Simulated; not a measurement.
**TbS: what a guessed cell relaxes into**

Where does this trial cell of TbS go when cell and atoms are let free?

Program: an electronic-structure code. Level of theory: DFT PBE, scalar-relativistic, plane waves, PAW; 4f electrons in the core of a trivalent norm-conserving potential. These are calculated values, not measurements.

**1. The structure to begin with**

It takes space group P4/mmm (No. 123, tetragonal). The conventional cell has a = 3.425 Å, b = 3.425 Å, c = 3.997 Å, α = 90.00°, β = 90.00°, γ = 90.00°. Around Tb (site symmetry 4/mmm) lie 8 S at 3.14 Å and 4 Tb at 3.43 Å. S (site symmetry 4/mmm) has 8 Tb at 3.14 Å in its first shell of neighbours.

Structure file:

```xyz
2
Lattice="3.4252 0.0000 0.0000 0.0000 3.4252 0.0000 0.0000 0.0000 3.9965" Properties=species:S:1:pos:R:3 pbc="T T T"
Tb    0.0000    0.0000    0.0000
S     1.7126    1.7126    1.9983
```

The cell is invented: species swapped into a database cell of SmTl (P4/mmm, No. 123), with Tb on the Sm sites and S on the Tl sites. The dimensions are guesses.

**2. Probe: one point on a coarse mesh**

The input, input.yaml:

```yaml
crystal:
  lattice:
    - [3.42522054, 0.0, 0.0]
    - [0.0, 3.42522054, 0.0]
    - [0.0, 0.0, 3.99652464]
  atoms:
    - { symbol: Tb, position: [0.0, 0.0, 0.0] }
    - { symbol: S, position: [0.5, 0.5, 0.5] }
basis:
  ecutwfc: 690
kpoints:
  mp_grid: { grid: [6, 6, 4] }
hamiltonian:
  xc: pbe
  pseudopotentials:
    kind: paw
    paw: { Tb: "pseudopotentials/pbe/nc/lanthanide_3plus/Tb.nc.paw" }
scf:
  occupations: { method: gaussian, width: 0.1 }
  lower_state_search: "off"
output:
  forces: true
  stress: true
  eigenvalues: true
```

On the command line:

```
$ dft run input.yaml --threads 1 --pin off --max-ram 2560MiB --backend cpu --events-out ev --progress --plain --runs-dir out
```

Output, cut to the lines that bear on the results:

```text
Warning: RAYON_NUM_THREADS=1 ignored (pool sized by the plan → 1); use --threads N
Tb: read from a norm-conserving record beside PAW files; such a site has no one-centre terms, and under a hybrid no exact exchange with its core (scaled_semilocal), whatever hamiltonian.pseudopotentials.frozen_core_exchange says
[...]
Pseudopotentials: kind: paw
Pseudopotential: Tb, nc, valence charge 11, recommended cutoff 680.284656 eV (normal), <dir>
Pseudopotential: S, paw, valence charge 6, recommended cutoff 420 eV (normal), S.paw
Functional definition: PBE
[...]
Crystal: 2 atoms, lattice volume = 46.888 Å³
Basis set: ecut = 690 eV, 1969 PW (Γ), exchange–correlation on 60×60×72 points (8 copies of the dense FFT grid, shifted against one another)
Bands: 13, of which v1, the nominal top of the filled ones, is band 9 counted from 1 (8 counted from 0)
Symmetry: 16 space group operations
Space group: P4/mmm (ITA 123), of the structure as read, at distance tolerance 3.6e-5 Å
k-points: 30 of 144
[...]
SCF iter   1: F=—  HF=-2065.514034 eV  |F-HF|=—  |Δ(HF+E_count)|=         —  Δρ=2.95e-2  dr2=8.34e-1  ethr=3.10e-3  ⟨swp⟩=6.0  Hψ=2338  notcnv=0
[...]
SCF iter   7: F=-2065.309604 eV  HF=-2065.309604 eV  |F-HF|=4.77e-10  |Δ(HF+E_count)|=   3.68e-9  Δρ=5.28e-6  dr2=4.54e-9  ethr=5.88e-10  ⟨swp⟩=7.8  Hψ=2255  notcnv=0
[...]
SCF converged after 7 iterations
Free energy (F): -2065.309604 eV
[...]
E sigma→0 (E₀):  -2065.305609 eV
Entropy (-TS):   -0.007991 eV (-3.995 meV/atom)
Fermi energy:    10.931104 eV
[...]
--- Forces (eV/Å), atoms counted from 1 ---
  atom   1  Tb     0.00000000     0.00000000     0.00000000
  atom   2  S      0.00000000     0.00000000     0.00000000
[...]
--- Stress (GPa, compression-positive) ---
       -3.137991       0.000000       0.000000
        0.000000      -3.137991       0.000000
        0.000000       0.000000     -20.178278
  P = ⅓ Tr σ = -8.8181 GPa (-88.181 kbar)
--- Band table (eV; the first three rows and the last of 30) ---
  k-point 0: bands = ["-35.9996", "-12.7066", "-12.3919", "-12.3919", "-3.1095", "7.6051", "9.0009", "9.0009", "9.1283", "9.6944", "11.7129", "14.0960", "14.0960"]
[...]
```

Run time: 2.9 s. Hardware: 1 thread of Intel Xeon at 2.70GHz, shared host; peak memory 0.34 GiB.

The probe gives pressure -8.8 GPa, largest force 0.00 eV/Å, gap on this mesh none (metal). A guess like this is first relaxed loosely on the coarse mesh.

**3. A loose first relaxation**

input.yaml, as its differences from that of step 2:

```diff
@@ -24 +24,6 @@
   eigenvalues: true
+relax:
+  adjacent_minimum: "off"
+  f_tol: 0.04
+  max_steps: 70
+  cell: { stress_tol: 0.4 }
```

On the command line:

```
$ dft run input.yaml --threads 1 --pin off --max-ram 2560MiB --backend cpu --events-out ev --progress --plain --runs-dir out
```

Output:

```text
Warning: RAYON_NUM_THREADS=1 ignored (pool sized by the plan → 1); use --threads N
Tb: read from a norm-conserving record beside PAW files; such a site has no one-centre terms, and under a hybrid no exact exchange with its core (scaled_semilocal), whatever hamiltonian.pseudopotentials.frozen_core_exchange says
Engine: dft, x86_64-unknown-linux-gnu
Pseudopotentials: kind: paw
Pseudopotential: Tb, nc, valence charge 11, recommended cutoff 680.284656 eV (normal), <dir>
Pseudopotential: S, paw, valence charge 6, recommended cutoff 420 eV (normal), S.paw
Functional definition: PBE
  parameter kappa = 0.804
  parameter beta = 0.06672455060314922
  exchange = pbe_x(kappa = kappa, mu = beta*pi^2/3)
  correlation = pbe_c(beta = beta)
Crystal: 2 atoms, lattice volume = 46.888 Å³
Basis set: ecut = 690 eV, 1969 PW (Γ), exchange–correlation on 60×60×72 points (8 copies of the dense FFT grid, shifted against one another)
Bands: 13, of which v1, the nominal top of the filled ones, is band 9 counted from 1 (8 counted from 0)
Symmetry: 16 space group operations
Space group: P4/mmm (ITA 123), of the structure as read, at distance tolerance 3.6e-5 Å
k-points: 30 of 144
Non-local potential: Tb, projectors of the file, l = 0: 2, l = 1: 2, l = 2: 2, l = 3: 1
Non-local potential: S, projectors of the file, l = 0: 2, l = 1: 2, l = 2: 2
PAW form: soft (Blöchl's): semilocal exchange-correlation on the pseudo side does not see the compensation charge
PAW one-centre angular grid: S, 110 points (default); XC on 64 Gauss nodes
Initial density: superposition of atomic densities (chi_scale 0.1, normalization cell)
Initial wavefunctions: pseudopotential atomic-orbital guess
Functional: x = pbe(κ = 0.804, μ = 0.2195149727645171), c = pbe(β = 0.06672455060314922)
SCF iter   1: F=—  HF=-2065.514034 eV  |F-HF|=—  |Δ(HF+E_count)|=         —  Δρ=2.95e-2  dr2=8.34e-1  ethr=3.10e-3  ⟨swp⟩=6.0  Hψ=2338  notcnv=0
preconditioner: auto → none  [insulator: Δε(μ)=0.194 eV  Ē_g=8.732 eV  σ=0.100 eV  W_gap=0.66  n_scr=6 (ndim 8)  ℏωp=16.3 eV  f_vac=0.000  D(μ)=1.44/eV (n_scr^D=6)  ε∞_Penn≈4.5]
SCF iter   2: F=—  HF=-2065.352540 eV  |F-HF|=—  |Δ(HF+E_count)|=   1.61e-1  Δρ=1.73e-2  dr2=1.94e-1  ethr=3.10e-3  ⟨swp⟩=3.0  Hψ=1003  notcnv=0  defer=6
SCF iter   3: F=—  HF=-2065.307120 eV  |F-HF|=—  |Δ(HF+E_count)|=   4.54e-2  Δρ=6.86e-3  dr2=1.62e-2  ethr=1.14e-3  ⟨swp⟩=2.7  Hψ=770  notcnv=0  defer=6
SCF iter   4: F=—  HF=-2065.309320 eV  |F-HF|=—  |Δ(HF+E_count)|=   2.20e-3  Δρ=1.33e-3  dr2=4.68e-4  ethr=9.50e-5  ⟨swp⟩=2.5  Hψ=605  notcnv=0  defer=5
SCF iter   5: F=—  HF=-2065.309567 eV  |F-HF|=—  |Δ(HF+E_count)|=   2.47e-4  Δρ=1.61e-4  dr2=6.72e-6  ethr=2.75e-6  ⟨swp⟩=2.5  Hψ=602  notcnv=0  defer=5
SCF iter   6: F=—  HF=-2065.309604 eV  |F-HF|=—  |Δ(HF+E_count)|=   3.69e-5  Δρ=2.41e-5  dr2=1.82e-7  ethr=3.96e-8  ⟨swp⟩=2.5  Hψ=659  notcnv=0  defer=5
SCF iter   7: F=-2065.309604 eV  HF=-2065.309604 eV  |F-HF|=4.77e-10  |Δ(HF+E_count)|=   3.68e-9  Δρ=5.28e-6  dr2=4.54e-9  ethr=5.88e-10  ⟨swp⟩=7.8  Hψ=2255  notcnv=0
SCF 1 converged in 7 iterations: F = -2065.309604 eV  dr2 = 4.54e-9
relax step   1: F+E_penalty+E_count = -2065.30960405 eV  Δ(F+E_penalty+E_count) = +0.000e0 eV  max|allowed force component| = 0.000e0 eV/Å  Δτ_max = 0.0000 Å  P = -8.818 GPa  Ω = 46.888 Å³  (7 SCF iters, dr2 threshold 1.00e-7 eV, accepted)
Crystal: 2 atoms, lattice volume = 44.154 Å³
Basis set: ecut = 690 eV, 1825 PW (Γ), exchange–correlation on 60×60×72 points (8 copies of the dense FFT grid, shifted against one another)
Initial density: handed on by an earlier stage of this run
Initial wavefunctions: those handed on with the density
iter 1 solved again at ethr=4.72e-5 eV; its pass at ethr=3.10e-3 eV (dr2=8.02e-3 eV) is discarded
SCF iter   1: F=—  HF=-2065.582993 eV  |F-HF|=—  |Δ(HF+E_count)|=         —  Δρ=3.91e-3  dr2=8.45e-3  ethr=4.72e-5  ⟨swp⟩=2.0  Hψ=3214  notcnv=0
preconditioner: auto → none  [metal: Δε(μ)=0.113 eV  Ē_g=8.455 eV  σ=0.100 eV  W_gap=0.45  n_scr=6 (ndim 8)  ℏωp=16.8 eV  f_vac=0.000  D(μ)=1.33/eV (n_scr^D=6)]
SCF iter   2: F=—  HF=-2065.580934 eV  |F-HF|=—  |Δ(HF+E_count)|=   2.06e-3  Δρ=1.52e-3  dr2=9.50e-4  ethr=4.72e-5  ⟨swp⟩=2.5  Hψ=554  notcnv=0
SCF iter   3: F=—  HF=-2065.580867 eV  |F-HF|=—  |Δ(HF+E_count)|=   6.69e-5  Δρ=6.15e-4  dr2=2.31e-4  ethr=5.59e-6  ⟨swp⟩=2.5  Hψ=584  notcnv=0
SCF iter   4: F=—  HF=-2065.580821 eV  |F-HF|=—  |Δ(HF+E_count)|=   4.67e-5  Δρ=2.05e-4  dr2=9.36e-6  ethr=1.36e-6  ⟨swp⟩=2.4  Hψ=535  notcnv=0
SCF iter   5: F=—  HF=-2065.580841 eV  |F-HF|=—  |Δ(HF+E_count)|=   2.02e-5  Δρ=3.46e-5  dr2=2.07e-7  ethr=5.51e-8  ⟨swp⟩=2.9  Hψ=668  notcnv=0
SCF iter   6: F=-2065.580841 eV  HF=-2065.580841 eV  |F-HF|=2.16e-10  |Δ(HF+E_count)|=   1.96e-7  Δρ=3.21e-6  dr2=3.62e-9  ethr=1.18e-9  ⟨swp⟩=6.5  Hψ=1972  notcnv=0
SCF 2 converged in 6 iterations: F = -2065.580841 eV  dr2 = 3.62e-9
relax step   2: F+E_penalty+E_count = -2065.58084102 eV  Δ(F+E_penalty+E_count) = -2.712e-1 eV  max|allowed force component| = 4.930e-31 eV/Å  Δτ_max = 0.0000 Å  P = -6.647 GPa  Ω = 44.154 Å³  energy of the carried Pulay correction = +9.101e-5 eV  (6 SCF iters, dr2 threshold 2.00e-7 eV, accepted)
Crystal: 2 atoms, lattice volume = 41.695 Å³
Basis set: ecut = 690 eV, 1735 PW (Γ), exchange–correlation on 60×60×72 points (8 copies of the dense FFT grid, shifted against one another)
iter 1 solved again at ethr=4.84e-5 eV; its pass at ethr=3.10e-3 eV (dr2=8.22e-3 eV) is discarded
SCF iter   1: F=—  HF=-2065.767374 eV  |F-HF|=—  |Δ(HF+E_count)|=         —  Δρ=4.19e-3  dr2=8.64e-3  ethr=4.84e-5  ⟨swp⟩=1.9  Hψ=3266  notcnv=0
preconditioner: auto → none  [insulator: Δε(μ)=0.121 eV  Ē_g=8.865 eV  σ=0.100 eV  W_gap=0.61  n_scr=6 (ndim 8)  ℏωp=17.3 eV  f_vac=0.000  D(μ)=1.34/eV (n_scr^D=6)  ε∞_Penn≈4.8]
SCF iter   2: F=—  HF=-2065.765519 eV  |F-HF|=—  |Δ(HF+E_count)|=   1.85e-3  Δρ=1.57e-3  dr2=8.29e-4  ethr=4.84e-5  ⟨swp⟩=2.3  Hψ=531  notcnv=0
SCF iter   3: F=—  HF=-2065.765498 eV  |F-HF|=—  |Δ(HF+E_count)|=   2.06e-5  Δρ=5.87e-4  dr2=1.53e-4  ethr=4.88e-6  ⟨swp⟩=2.4  Hψ=582  notcnv=0
SCF iter   4: F=—  HF=-2065.765496 eV  |F-HF|=—  |Δ(HF+E_count)|=   2.47e-6  Δρ=2.05e-4  dr2=9.95e-6  ethr=9.02e-7  ⟨swp⟩=2.3  Hψ=541  notcnv=0
SCF iter   5: F=—  HF=-2065.765499 eV  |F-HF|=—  |Δ(HF+E_count)|=   3.33e-6  Δρ=4.34e-5  dr2=3.10e-7  ethr=5.86e-8  ⟨swp⟩=2.9  Hψ=618  notcnv=0
SCF iter   6: F=-2065.765499 eV  HF=-2065.765499 eV  |F-HF|=3.74e-10  |Δ(HF+E_count)|=   2.56e-7  Δρ=2.88e-6  dr2=2.55e-9  ethr=1.18e-9  ⟨swp⟩=6.8  Hψ=2055  notcnv=0
SCF 3 converged in 6 iterations: F = -2065.765499 eV  dr2 = 2.55e-9
relax step   3: F+E_penalty+E_count = -2065.76549935 eV  Δ(F+E_penalty+E_count) = -1.847e-1 eV  max|allowed force component| = 9.861e-32 eV/Å  Δτ_max = 0.0000 Å  P = -3.619 GPa  Ω = 41.695 Å³  energy of the carried Pulay correction = +1.775e-4 eV  (6 SCF iters, dr2 threshold 2.00e-7 eV, accepted)
Crystal: 2 atoms, lattice volume = 39.515 Å³
Basis set: ecut = 690 eV, 1647 PW (Γ), exchange–correlation on 60×60×72 points (8 copies of the dense FFT grid, shifted against one another)
iter 1 solved again at ethr=1.44e-4 eV; its pass at ethr=3.10e-3 eV (dr2=2.45e-2 eV) is discarded
SCF iter   1: F=—  HF=-2065.849699 eV  |F-HF|=—  |Δ(HF+E_count)|=         —  Δρ=6.78e-3  dr2=2.51e-2  ethr=1.44e-4  ⟨swp⟩=1.3  Hψ=3181  notcnv=0
preconditioner: auto → none  [metal: Δε(μ)=0.059 eV  Ē_g=9.202 eV  σ=0.100 eV  W_gap=0.31  n_scr=6 (ndim 8)  ℏωp=17.7 eV  f_vac=0.000  D(μ)=1.15/eV (n_scr^D=6)]
SCF iter   2: F=—  HF=-2065.843176 eV  |F-HF|=—  |Δ(HF+E_count)|=   6.52e-3  Δρ=2.46e-3  dr2=2.23e-3  ethr=1.44e-4  ⟨swp⟩=1.9  Hψ=524  notcnv=0
SCF iter   3: F=—  HF=-2065.842932 eV  |F-HF|=—  |Δ(HF+E_count)|=   2.45e-4  Δρ=5.99e-4  dr2=1.33e-4  ethr=1.31e-5  ⟨swp⟩=2.6  Hψ=616  notcnv=0
SCF iter   4: F=—  HF=-2065.842945 eV  |F-HF|=—  |Δ(HF+E_count)|=   1.29e-5  Δρ=2.54e-4  dr2=2.54e-5  ethr=7.81e-7  ⟨swp⟩=2.3  Hψ=554  notcnv=0
SCF iter   5: F=—  HF=-2065.842942 eV  |F-HF|=—  |Δ(HF+E_count)|=   2.49e-6  Δρ=6.30e-5  dr2=9.50e-7  ethr=1.50e-7  ⟨swp⟩=2.5  Hψ=541  notcnv=0
SCF iter   6: F=-2065.842942 eV  HF=-2065.842942 eV  |F-HF|=3.79e-9  |Δ(HF+E_count)|=   3.62e-7  Δρ=7.92e-6  dr2=2.11e-8  ethr=1.18e-9  ⟨swp⟩=7.2  Hψ=2164  notcnv=0
SCF 4 converged in 6 iterations: F = -2065.842942 eV  dr2 = 2.11e-8
relax step   4: F+E_penalty+E_count = -2065.84294245 eV  Δ(F+E_penalty+E_count) = -7.744e-2 eV  max|allowed force component| = 4.437e-31 eV/Å  Δτ_max = 0.0000 Å  P = +0.485 GPa  Ω = 39.515 Å³  energy of the carried Pulay correction = +2.581e-4 eV  (6 SCF iters, dr2 threshold 2.00e-7 eV, accepted)
Crystal: 2 atoms, lattice volume = 39.904 Å³
Basis set: ecut = 690 eV, 1679 PW (Γ), exchange–correlation on 60×60×72 points (8 copies of the dense FFT grid, shifted against one another)
iter 1 solved again at ethr=1.34e-5 eV; its pass at ethr=3.10e-3 eV (dr2=2.27e-3 eV) is discarded
SCF iter   1: F=—  HF=-2065.843925 eV  |F-HF|=—  |Δ(HF+E_count)|=         —  Δρ=2.41e-3  dr2=2.34e-3  ethr=1.34e-5  ⟨swp⟩=2.2  Hψ=3263  notcnv=0
preconditioner: auto → none  [insulator: Δε(μ)=0.098 eV  Ē_g=9.160 eV  σ=0.100 eV  W_gap=0.51  n_scr=6 (ndim 8)  ℏωp=17.6 eV  f_vac=0.000  D(μ)=1.32/eV (n_scr^D=6)  ε∞_Penn≈4.7]
SCF iter   2: F=—  HF=-2065.843496 eV  |F-HF|=—  |Δ(HF+E_count)|=   4.29e-4  Δρ=1.07e-3  dr2=3.55e-4  ethr=1.34e-5  ⟨swp⟩=1.1  Hψ=398  notcnv=0
SCF iter   3: F=—  HF=-2065.843488 eV  |F-HF|=—  |Δ(HF+E_count)|=   8.02e-6  Δρ=2.14e-4  dr2=2.04e-5  ethr=2.09e-6  ⟨swp⟩=2.6  Hψ=617  notcnv=0
SCF iter   4: F=—  HF=-2065.843506 eV  |F-HF|=—  |Δ(HF+E_count)|=   1.81e-5  Δρ=8.56e-5  dr2=2.37e-6  ethr=1.20e-7  ⟨swp⟩=2.4  Hψ=555  notcnv=0
SCF iter   5: F=-2065.843506 eV  HF=-2065.843506 eV  |F-HF|=4.44e-8  |Δ(HF+E_count)|=   7.91e-8  Δρ=2.08e-5  dr2=9.37e-8  ethr=1.18e-9  ⟨swp⟩=5.1  Hψ=2194  notcnv=0
SCF 5 converged in 5 iterations: F = -2065.843506 eV  dr2 = 9.37e-8
relax step   5: F+E_penalty+E_count = -2065.84350614 eV  Δ(F+E_penalty+E_count) = -5.637e-4 eV  max|allowed force component| = 9.861e-31 eV/Å  Δτ_max = 0.0000 Å  P = -0.440 GPa  Ω = 39.904 Å³  energy of the carried Pulay correction = +2.405e-4 eV  (5 SCF iters, dr2 threshold 2.00e-7 eV, accepted)
Crystal: 2 atoms, lattice volume = 39.734 Å³
Basis set: ecut = 690 eV, 1623 PW (Γ), exchange–correlation on 60×60×72 points (8 copies of the dense FFT grid, shifted against one another)
iter 1 solved again at ethr=2.28e-6 eV; its pass at ethr=3.10e-3 eV (dr2=3.88e-4 eV) is discarded
SCF iter   1: F=—  HF=-2065.848163 eV  |F-HF|=—  |Δ(HF+E_count)|=         —  Δρ=1.05e-3  dr2=3.73e-4  ethr=2.28e-6  ⟨swp⟩=2.4  Hψ=3206  notcnv=0
preconditioner: auto → none  [insulator: Δε(μ)=0.107 eV  Ē_g=9.183 eV  σ=0.100 eV  W_gap=0.54  n_scr=6 (ndim 8)  ℏωp=17.7 eV  f_vac=0.000  D(μ)=1.20/eV (n_scr^D=6)  ε∞_Penn≈4.7]
SCF iter   2: F=—  HF=-2065.848112 eV  |F-HF|=—  |Δ(HF+E_count)|=   5.08e-5  Δρ=4.77e-4  dr2=6.10e-5  ethr=2.19e-6  ⟨swp⟩=1.1  Hψ=394  notcnv=0
SCF iter   3: F=—  HF=-2065.848138 eV  |F-HF|=—  |Δ(HF+E_count)|=   2.64e-5  Δρ=1.21e-4  dr2=7.88e-6  ethr=3.59e-7  ⟨swp⟩=2.8  Hψ=617  notcnv=0
SCF iter   4: F=—  HF=-2065.848136 eV  |F-HF|=—  |Δ(HF+E_count)|=   1.70e-6  Δρ=4.17e-5  dr2=3.52e-7  ethr=4.63e-8  ⟨swp⟩=2.4  Hψ=542  notcnv=0
SCF iter   5: F=-2065.848137 eV  HF=-2065.848137 eV  |F-HF|=2.62e-9  |Δ(HF+E_count)|=   1.56e-7  Δρ=6.02e-6  dr2=9.88e-9  ethr=1.18e-9  ⟨swp⟩=6.3  Hψ=2007  notcnv=0
SCF 6 converged in 5 iterations: F = -2065.848137 eV  dr2 = 9.88e-9
relax step   6: F+E_penalty+E_count = -2065.84813663 eV  Δ(F+E_penalty+E_count) = -4.630e-3 eV  max|allowed force component| = 1.331e-30 eV/Å  Δτ_max = 0.0000 Å  P = -0.071 GPa  Ω = 39.734 Å³  energy of the carried Pulay correction = +2.483e-4 eV  (5 SCF iters, dr2 threshold 2.00e-7 eV, accepted)
Basis set: ecut = 690 eV, 1623 PW (Γ), exchange–correlation on 60×60×60 points (8 copies of the dense FFT grid, shifted against one another)
Initial wavefunctions: pseudopotential atomic-orbital guess (no wavefunctions were taken with the density)
iter 1 solved again at ethr=4.90e-6 eV; its pass at ethr=3.10e-3 eV (dr2=8.33e-4 eV) is discarded
SCF iter   1: F=—  HF=-2065.847990 eV  |F-HF|=—  |Δ(HF+E_count)|=         —  Δρ=4.46e-5  dr2=4.91e-8  ethr=4.90e-6  ⟨swp⟩=3.2  Hψ=3445  notcnv=0
eigensolver tolerance schedule: the retry pair's looser diagonalisation over-reported the residual by 16975.88 of it (diagonalisation noise at an unbounded share of the residual, at the tolerance the schedule requests for it); recorded, not acted on — ethr = c·dr2/N_el stays at c = 1.0e-1
preconditioner: auto → none  [insulator: Δε(μ)=0.103 eV  Ē_g=9.187 eV  σ=0.100 eV  W_gap=0.52  n_scr=6 (ndim 8)  ℏωp=17.7 eV  f_vac=0.000  D(μ)=1.19/eV (n_scr^D=6)  ε∞_Penn≈4.7]
SCF iter   2: F=—  HF=-2065.848022 eV  |F-HF|=—  |Δ(HF+E_count)|=   3.17e-5  Δρ=2.25e-5  dr2=1.57e-8  ethr=2.89e-10  ⟨swp⟩=3.9  Hψ=1004  notcnv=0
SCF iter   3: F=—  HF=-2065.848022 eV  |F-HF|=—  |Δ(HF+E_count)|=   1.04e-7  Δρ=6.48e-6  dr2=6.41e-9  ethr=9.25e-11  ⟨swp⟩=2.0  Hψ=651  notcnv=0
SCF iter   4: F=-2065.848022 eV  HF=-2065.848022 eV  |F-HF|=2.71e-10  |Δ(HF+E_count)|=   5.92e-9  Δρ=1.40e-6  dr2=2.00e-10  ethr=7.53e-12  ⟨swp⟩=4.9  Hψ=2111  notcnv=0
SCF 7 converged in 4 iterations: F = -2065.848022 eV  dr2 = 2.00e-10
relax step   7: F+E_penalty+E_count = -2065.84802168 eV  Δ(F+E_penalty+E_count) = +1.149e-4 eV  max|allowed force component| = 1.578e-30 eV/Å  Δτ_max = 0.0000 Å  P = -0.074 GPa  Ω = 39.734 Å³  stress off target by 3.19e-1 GPa  SCF on the basis re-selected at this cell (its energy is not comparable with the rows above)  (4 SCF iters)
basis re-selected at this cell: Δ(F+E_penalty+E_count) = +1.149e-4 eV, ΔP = -0.002 GPa vs the last step (what re-selecting the basis moved, of the pressure what is left beyond the Pulay correction that the steps carried, after the strain that the cell walked since its last selection, with what the two solves' SCF thresholds leave and, on support functions, any second-order correction that the steps lacked; it is no measure of the basis error at this ecutwfc). The dense FFT grid was sized anew with the basis: this SCF ran on 30×30×30 points, the steps before it on 30×30×36, so part of this shift can come from that change (see relax.cell in the input reference). This SCF's stress stands 3.19e-1 GPa from its target on what of the cell is left free (relax.cell.stress_tol is 4.00e-1 GPa) and its largest allowed force component is 1.58e-30 eV/Å (relax.f_tol is 4.00e-2 eV/Å): within both
SCF converged after 4 iterations
Free energy (F): -2065.848022 eV
Harris-Foulkes:  -2065.848022 eV  (|F-HF|=2.71e-10)
Internal energy: -2065.842047 eV  (E = F + TS)
E sigma→0 (E₀):  -2065.845035 eV
Entropy (-TS):   -0.005974 eV (-2.987 meV/atom)
Fermi energy:    13.135639 eV
--- Per-component energies (eV) ---
  E_band       = -61.404370
  E_kinetic    = 391.787651
  E_local      = -501.957665  (includes V_loc(G=0)·N_el)
  E_nonlocal   = 59.735488
  E_hartree    = 141.197321
  E_xc         = -393.009397
  E_vxc        = -288.337301  (∫ρ·V_xc dr)
  E_paw        = -600.385809  (= ΣΔE_a)
  E_vpaw       = -5.027454  (= ΣTr[D̂ρ^β])
  E_aug_tail   = 0.000000  (compensation charges beyond the density's cutoff)
  E_ewald      = -1163.209637
  E_smearing   = -0.005974  (= −TS)
  E_closure    = 0.000000  (closes the sum)
  Σ components = -2065.848022   (vs F -2065.848022, Δ=0.00e0)
--- Forces (eV/Å), atoms counted from 1 ---
  atom   1  Tb     0.00000000    -0.00000000     0.00000000
  atom   2  S      0.00000000     0.00000000     0.00000000
  max |Σ_I F_I| component: 3.16e-30 eV/Å
--- Stress (GPa, compression-positive) ---
        0.048968       0.000000       0.000000
        0.000000       0.048968       0.000000
        0.000000       0.000000      -0.319082
  P = ⅓ Tr σ = -0.0737 GPa (-0.737 kbar)
--- Band table (eV; the first three rows and the last of 30) ---
  k-point 0: bands = ["-33.1557", "-9.6877", "-9.6877", "-9.6173", "-1.5614", "10.6666", "10.6666", "10.8361", "11.5004", "11.5486", "14.9283", "17.1254", "17.3091"]
  k-point 1: bands = ["-33.1339", "-10.0159", "-9.6505", "-9.6505", "-0.9400", "7.9141", "10.2696", "10.2696", "12.0467", "14.1461", "17.1619", "17.5077", "17.6537"]
  k-point 2: bands = ["-33.1120", "-10.3785", "-9.6128", "-9.6128", "-0.2037", "6.1267", "9.8828", "9.8828", "12.8282", "17.7499", "17.8637", "17.9788", "18.4581"]
  k-point 29: bands = ["-33.0425", "-10.1132", "-10.0966", "-10.0966", "0.4903", "6.9218", "6.9527", "6.9527", "17.4849", "17.4849", "17.6373", "19.4482", "19.4482"]
--- Relaxed structure (6 steps of the walk, 6 accepted, 1 SCFs on fresh bases) ---
  F+E_penalty+E_count = -2065.84802168 eV   max|allowed force component| = 1.578e-30 eV/Å   (the final SCF, on the basis selected at the relaxed cell)
  cell:  # Å, volume = 39.7342 Å³
    - [3.4294395634047747, 3.4301288897102637e-34, 0.0]
    - [3.4301288897102637e-34, 3.4294395634047747, 0.0]
    - [0.0, 0.0, 3.3784536714515063]
  atoms:
    - { symbol: Tb, position: [-6.897047852129111e-35, 9.115071451089673e-36, 0.0] }
    - { symbol: S, position: [0.5, 0.5, 0.5] }
```

Run time: 14 s. Hardware: 1 thread of Intel Xeon at 2.70GHz, shared host; peak memory 0.36 GiB.

The steps of the relaxation:

```csv
step,energy from step 1 (eV/cell),largest force component (eV/Å),pressure (GPa),volume (Å³)
1,0.0000,0.0000,-8.82,46.89
2,-0.2712,0.0000,-6.65,44.15
3,-0.4559,0.0000,-3.62,41.69
4,-0.5333,0.0000,0.49,39.51
5,-0.5339,0.0000,-0.44,39.90
6,-0.5385,0.0000,-0.07,39.73
7,-0.5384,0.0000,-0.07,39.73
```

Step 1 is the start. Step 7 repeats the geometry before it on a plane-wave basis chosen anew for that cell, so its energy need not be comparable with the rows above.

|  | before | after | change |
| --- | --- | --- | --- |
| a (Å) | 3.425 | 3.429 | +0.1 % |
| b (Å) | 3.425 | 3.429 | +0.1 % |
| c (Å) | 3.997 | 3.378 | -15.5 % |
| volume (Å³/atom) | 23.44 | 19.87 | -15.3 % |
| shortest distance (Å) | 3.140 | 2.955 | -5.9 % |
| space group (0.01 Å) | P4/mmm | P4/mmm | same |

Forces and stress were held to the start's 16 operations: a distortion of lower symmetry was not tested.

[end of part 1 of 2]
